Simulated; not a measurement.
# CF₆Ge: one molecule under many settings

Aim: run CF₆Ge under a spread of inputs, and see what each costs and gives.

Computed with an electronic-structure code, Gaussian basis. Level: the settings change from run to run.

## 1. The geometry

The structure was relaxed beforehand with PBE0-D4 in a triple-zeta def2 set.

8 atoms, charge 0, spin multiplicity 1.

Atoms are counted from 1 here; the program's logs count them from 0.

Bond lengths: F1–C2 1.331 Å, C2–F3 1.331 Å, C2–F4 1.331 Å, C2–Ge5 2.002 Å, Ge5–F6 1.703 Å, Ge5–F7 1.703 Å, Ge5–F8 1.703 Å. Angles: F1–C2–F3 108.4°, F1–C2–F4 108.4°, F1–C2–Ge5 110.5°, F3–C2–F4 108.4°, F3–C2–Ge5 110.5°, F4–C2–Ge5 110.5°, C2–Ge5–F6 111.1°, C2–Ge5–F7 111.1°, C2–Ge5–F8 111.1°, F6–Ge5–F7 107.8°, F6–Ge5–F8 107.8°, F7–Ge5–F8 107.8°.

## 2. PBE0/def2-TZVPD

This run has density fitting with def2-universal-jkfit, D3(BJ) dispersion.

in.yaml reads:

```yaml
crystal:
  periodic: [false, false, false]
  atoms:
    - {symbol: F, position_ang: [0.801611, -1.034563, 1.473689]}
    - {symbol: C, position_ang: [0.793369, -0.689494, 0.187952]}
    - {symbol: F, position_ang: [0.642848, -1.792255, -0.542498]}
    - {symbol: F, position_ang: [1.971700, -0.145834, -0.109141]}
    - {symbol: Ge, position_ang: [-0.688884, 0.604145, -0.181569]}
    - {symbol: F, position_ang: [-0.511777, 2.020685, 0.746105]}
    - {symbol: F, position_ang: [-0.712569, 1.056632, -1.822678]}
    - {symbol: F, position_ang: [-2.203999, -0.076415, 0.192339]}
basis:
  gaussian: {orbitals: def2-TZVPD, fitting: {mean_field: def2-universal-jkfit}}
hamiltonian: {xc: {name: PBE0}, dispersion: d3bj}
```

Run with:

```bash
> dft run in.yaml --threads 4 --pin off --events-out ev --progress --plain --max-ram 11315MiB
```

Log:

```text
Functional definition: PBE0
  name "PBE0"
  cite "Adamo & Barone, J. Chem. Phys. 110, 6158 (1999) doi:10.1063/1.478522"
  cite "Perdew, Burke & Ernzerhof, Phys. Rev. Lett. 77, 3865 (1996) doi:10.1103/PhysRevLett.77.3865"
  parent pbe
  parameter a = 0.25
  parameter kappa = 0.804
  parameter beta = 0.06672455060314922
  exchange = (1 - a)*pbe_x(kappa = kappa, mu = beta*pi^2/3) + a*exact_x
  correlation = pbe_c(beta = beta)
803 factors; integrals over basis functions are off by at most 1.6e0 eV
mean field evaluation 1: about -73837.5162 eV, gradient 6.9e1 eV
mean field evaluation 2: about -73826.1430 eV, gradient 1.2e2 eV
mean field evaluation 4: about -73843.6965 eV, gradient 2.7e0 eV
mean field evaluation 8: about -73843.7026 eV, gradient 4.4e-2 eV
mean field -73843.70262803 eV, -2713.7060185208 hartree, gradient 6.3e-5 eV, S^2 0.000000; 0 other end points of the search recorded, 0 dependent functions left out
reference -73843.70268262 eV, -2713.7060205270 hartree; 46, 46 occupied and 285, 285 virtual orbitals, 803 factors
Total energy: -73843.82652913 eV, -2713.7105718023 hartree
```

Run time: 6.5 s. Hardware: 4 threads of Arm Neoverse V1, shared host; peak memory 0.75 GiB.

## 3. wB97X/def2-TZVP

This run has unrestricted orbitals.

Edit in.yaml of step 2 so:

```diff
@@ -12,3 +12,5 @@
 basis:
-  gaussian: {orbitals: def2-TZVPD, fitting: {mean_field: def2-universal-jkfit}}
-hamiltonian: {xc: {name: PBE0}, dispersion: d3bj}
+  gaussian: {orbitals: def2-TZVP}
+magnetization: {spin_polarized: true, initial_magnetization: 0}
+hamiltonian: {xc: {name: wB97X}}
+output: {forces: true}
```

The command is unchanged.

Log:

```text
Functional definition: wB97X
  name "wB97X"
  cite "Chai & Head-Gordon, J. Chem. Phys. 128, 084106 (2008) doi:10.1063/1.2834918"
  cite "Becke, J. Chem. Phys. 107, 8554 (1997) doi:10.1063/1.475007"
  parameter omega = 0.3/bohr
  parameter cx = 0.157706
  parameter cx1 = 0.726479
  parameter cx2 = 1.04760
  parameter cx3 = -5.70635
  parameter cx4 = 13.2794
  parameter css1 = -4.33879
  parameter css2 = 18.2308
  parameter css3 = -31.7430
  parameter css4 = 17.2901
  parameter cos1 = 2.37031
  parameter cos2 = -11.3995
  parameter cos3 = 6.58405
  parameter cos4 = -3.78132
  # The coefficients of nought are those of the uniform gas.
  exchange = spin_sum(e_x_unif_sr(omega)*poly(b97_u_x, 1 - cx, cx1, cx2, cx3, cx4)) + cx*exact_x_sr(omega)
      + exact_x_lr(omega)
  correlation = spin_sum(e_c_pw_same_spin*poly(b97_u_same, 1, css1, css2, css3, css4))
      + integral(e_c_pw_opposite_spin*poly(b97_u_opposite, 1, cos1, cos2, cos3, cos4))
1505 factors; their error is unknown
261 factors; integrals over basis functions are off by at most 2.4e-6 eV
mean field evaluation 1: about -73856.7921 eV, gradient 5.2e1 eV
mean field evaluation 2: about -73853.5302 eV, gradient 6.7e1 eV
mean field evaluation 4: about -73864.5634 eV, gradient 1.5e0 eV
mean field evaluation 8: about -73864.7651 eV, gradient 5.3e-2 eV
mean field evaluation 16: about -73864.7651 eV, gradient 2.7e-5 eV
mean field -73864.76510936 eV, -2714.4800504331 hartree, gradient 2.7e-5 eV, S^2 0.000000; 0 other end points of the search recorded, 0 dependent functions left out
the calculation of the forces begins
reference -73864.76508904 eV, -2714.4800496864 hartree; 46, 46 occupied and 219, 219 virtual orbitals, 1505 factors
Total energy: -73864.76508904 eV, -2714.4800496864 hartree
Atom 0 at     0.801611    -1.034563     1.473689 Å, force     0.006607    -0.056374     0.193817 eV/Å
Atom 1 at     0.793369    -0.689494     0.187952 Å, force    -0.247194     0.215744    -0.061942 eV/Å
Atom 2 at     0.642848    -1.792255    -0.542498 Å, force    -0.017000    -0.169584    -0.107798 eV/Å
Atom 3 at     1.971700    -0.145834    -0.109141 Å, force     0.181646     0.076492    -0.043026 eV/Å
Atom 4 at    -0.688884     0.604145    -0.181569 Å, force     0.118902    -0.103818     0.029718 eV/Å
Atom 5 at    -0.511777     2.020685     0.746105 Å, force     0.013840     0.057972     0.042743 eV/Å
Atom 6 at    -0.712569     1.056632    -1.822678 Å, force     0.004716     0.015024    -0.071543 eV/Å
Atom 7 at    -2.203999    -0.076415     0.192339 Å, force    -0.061516    -0.035455     0.018030 eV/Å
Dipole moment:     0.135074    -0.117909     0.033712 e Å
```

It took 23 s on 4 threads of Arm Neoverse V1, shared host; peak memory 1.5 GiB.

Largest force 0.334 eV/Å, dipole 0.88 D, ⟨S²⟩ 0.000.

## 4. wB97M-V/cc-pVTZ

This run has relativity set to scalar, the search for lower states set to full.

Edit in.yaml of step 3 so:

```diff
@@ -12,5 +12,5 @@
 basis:
-  gaussian: {orbitals: def2-TZVP}
-magnetization: {spin_polarized: true, initial_magnetization: 0}
-hamiltonian: {xc: {name: wB97X}}
+  gaussian: {orbitals: cc-pVTZ}
+hamiltonian: {xc: {name: wB97M-V}, pseudopotentials: {relativity: scalar}}
+scf: {lower_state_search: full}
 output: {forces: true}
```

Same command.

Log:

```text
Functional definition: wB97M-V
  name "wB97M-V"
  cite "Mardirossian & Head-Gordon, J. Chem. Phys. 144, 214110 (2016) doi:10.1063/1.4952647"
  cite "Becke, J. Chem. Phys. 107, 8554 (1997) doi:10.1063/1.475007"
  cite "Vydrov & Van Voorhis, J. Chem. Phys. 133, 244103 (2010) doi:10.1063/1.3521275"
  # Of w^i u^j: cxij and so on, Table III.
  parameter omega = 0.3/bohr
  parameter cx = 0.15
  parameter cx01 = 1.007
  parameter cx10 = 0.259
  parameter css00 = 0.443
  parameter css04 = -1.437
  parameter css10 = -4.535
  parameter css20 = -3.390
  parameter css43 = 4.278
  parameter cos00 = 1.000
  parameter cos10 = 1.358
  parameter cos20 = 2.924
  parameter cos21 = -8.812
  parameter cos60 = -1.390
  parameter cos61 = 9.142
  parameter b = 6.0
  parameter c = 0.01
  gx(w, u) = 1 - cx + cx01*u + cx10*w
  gss(w, u) = css00 + css04*u^4 + css10*w + css20*w^2 + css43*w^4*u^3
  gos(w, u) = cos00 + cos10*w + (cos20 + cos21*u)*w^2 + (cos60 + cos61*u)*w^6
  exchange = spin_sum(e_x_unif_sr(omega)*gx(b97_w, b97_u_x)) + cx*exact_x_sr(omega) + exact_x_lr(omega)
  correlation = spin_sum(e_c_pw_mod_same_spin*gss(b97_w, b97_u_same))
      + integral(e_c_pw_mod_opposite_spin*gos(b97_w_opposite, b97_u_opposite)) + vv10(b, c)
1447 factors; their error is unknown
271 factors; integrals over basis functions are off by at most 1.8e-6 eV
mean field evaluation 1: about -74333.0777 eV, gradient 6.9e1 eV
mean field evaluation 2: about -74330.1517 eV, gradient 9.0e1 eV
mean field evaluation 4: about -74340.2452 eV, gradient 1.6e0 eV
mean field evaluation 8: about -74340.3425 eV, gradient 6.7e-2 eV
mean field evaluation 16: about -74340.3425 eV, gradient 2.7e-5 eV
mean field -74340.34249767 eV, -2731.9571970955 hartree, gradient 2.7e-5 eV, S^2 0.000000; 0 other end points of the search recorded, 0 dependent functions left out
the calculation of the forces begins
reference -74340.34253819 eV, -2731.9571985845 hartree; 46, 46 occupied and 207, 207 virtual orbitals, 1447 factors
Total energy: -74340.34253819 eV, -2731.9571985845 hartree
Relativity: scalar
Atom 0 at     0.801611    -1.034563     1.473689 Å, force    -0.019509    -0.037054     0.199993 eV/Å
Atom 1 at     0.793369    -0.689494     0.187952 Å, force    -0.535888     0.467696    -0.133910 eV/Å
Atom 2 at     0.642848    -1.792255    -0.542498 Å, force    -0.044741    -0.157697    -0.121648 eV/Å
Atom 3 at     1.971700    -0.145834    -0.109141 Å, force     0.167145     0.104645    -0.052559 eV/Å
Atom 4 at    -0.688884     0.604145    -0.181569 Å, force     0.237897    -0.207143     0.059655 eV/Å
Atom 5 at    -0.511777     2.020685     0.746105 Å, force    -0.054988    -0.250413    -0.181627 eV/Å
Atom 6 at    -0.712569     1.056632    -1.822678 Å, force    -0.016651    -0.067582     0.306432 eV/Å
Atom 7 at    -2.203999    -0.076415     0.192339 Å, force     0.266735     0.147547    -0.076335 eV/Å
Dipole moment:     0.147914    -0.129116     0.036911 e Å
```

It took 18 s on 4 threads of Arm Neoverse V1, shared host; peak memory 1.1 GiB.

Largest force 0.724 eV/Å, dipole 0.96 D.

## 5. PBE-QIDH/6-31G

This run has a point charge of 2.00 e beside it, relativity set to none.

Edit in.yaml of step 4 so:

```diff
@@ -12,5 +12,4 @@
 basis:
-  gaussian: {orbitals: cc-pVTZ}
-hamiltonian: {xc: {name: wB97M-V}, pseudopotentials: {relativity: scalar}}
-scf: {lower_state_search: full}
+  gaussian: {orbitals: 6-31G, point_charges: [{charge: 2.00, position_ang: [5.419, -0.108, -0.484]}]}
+hamiltonian: {xc: {name: PBE-QIDH}, pseudopotentials: {relativity: none}}
 output: {forces: true}
```

Same command.

Log:

```text
Functional definition: PBE-QIDH
  name "PBE-QIDH"
  cite "Brémond, Sancho-García, Pérez-Jiménez & Adamo, J. Chem. Phys. 141, 031101 (2014) doi:10.1063/1.4890314"
  cite "Perdew, Burke & Ernzerhof, Phys. Rev. Lett. 77, 3865 (1996) doi:10.1103/PhysRevLett.77.3865"
  parameter a = 3^(-1/3)
  parameter c = 1/3
  exchange = (1 - a)*pbe_x + a*exact_x
  correlation = (1 - c)*pbe_c + c*(mp2_os + mp2_ss)
842 factors; integrals over basis functions are off by at most 2.4e-4 eV
mean field evaluation 1: about -73784.9189 eV, gradient 5.8e1 eV
mean field evaluation 2: about -73785.0972 eV, gradient 5.8e1 eV
mean field evaluation 4: about -73791.6468 eV, gradient 2.4e0 eV
mean field evaluation 8: about -73791.6846 eV, gradient 3.4e-1 eV
mean field evaluation 16: about -73791.6849 eV, gradient 1.3e-4 eV
mean field -73791.68488690 eV, -2711.7944017931 hartree, gradient 4.5e-6 eV, S^2 0.000000; 0 other end points of the search recorded, 0 dependent functions left out
16 core orbitals not correlated: weight in the atoms' cores, before any rotation towards them, 1.000 or more for the frozen orbitals, at most 0.000 for the correlated occupied ones
reference -73791.68489917 eV, -2711.7944022440 hartree; 30, 30 occupied and 46, 46 virtual orbitals, 842 factors
second order -32.14113230 eV of doubles, -0.00000000 eV of singles
the calculation of the forces begins
Total energy: -73802.39860994 eV, -2712.1881238527 hartree
Atom 0 at     0.801611    -1.034563     1.473689 Å, force     0.316144    -0.398084     1.966999 eV/Å
Atom 1 at     0.793369    -0.689494     0.187952 Å, force    -3.763521     0.851745     0.010049 eV/Å
Atom 2 at     0.642848    -1.792255    -0.542498 Å, force     0.069473    -1.623271    -1.262394 eV/Å
Atom 3 at     1.971700    -0.145834    -0.109141 Å, force     3.687308     1.236911    -0.776288 eV/Å
Atom 4 at    -0.688884     0.604145    -0.181569 Å, force    -0.753038    -0.197170     0.152485 eV/Å
Atom 5 at    -0.511777     2.020685     0.746105 Å, force     0.538620     0.552100     0.496904 eV/Å
Atom 6 at    -0.712569     1.056632    -1.822678 Å, force     0.441075     0.060883    -0.814367 eV/Å
Atom 7 at    -2.203999    -0.076415     0.192339 Å, force    -0.347472    -0.499565     0.211733 eV/Å
Dipole moment:    -0.135366    -0.143261     0.068598 e Å
```

Wall time 4.8 s (4 threads of Arm Neoverse V1, shared host).

Largest force 3.966 eV/Å, dipole 1.00 D.

(Continued in part 2 of 2.)
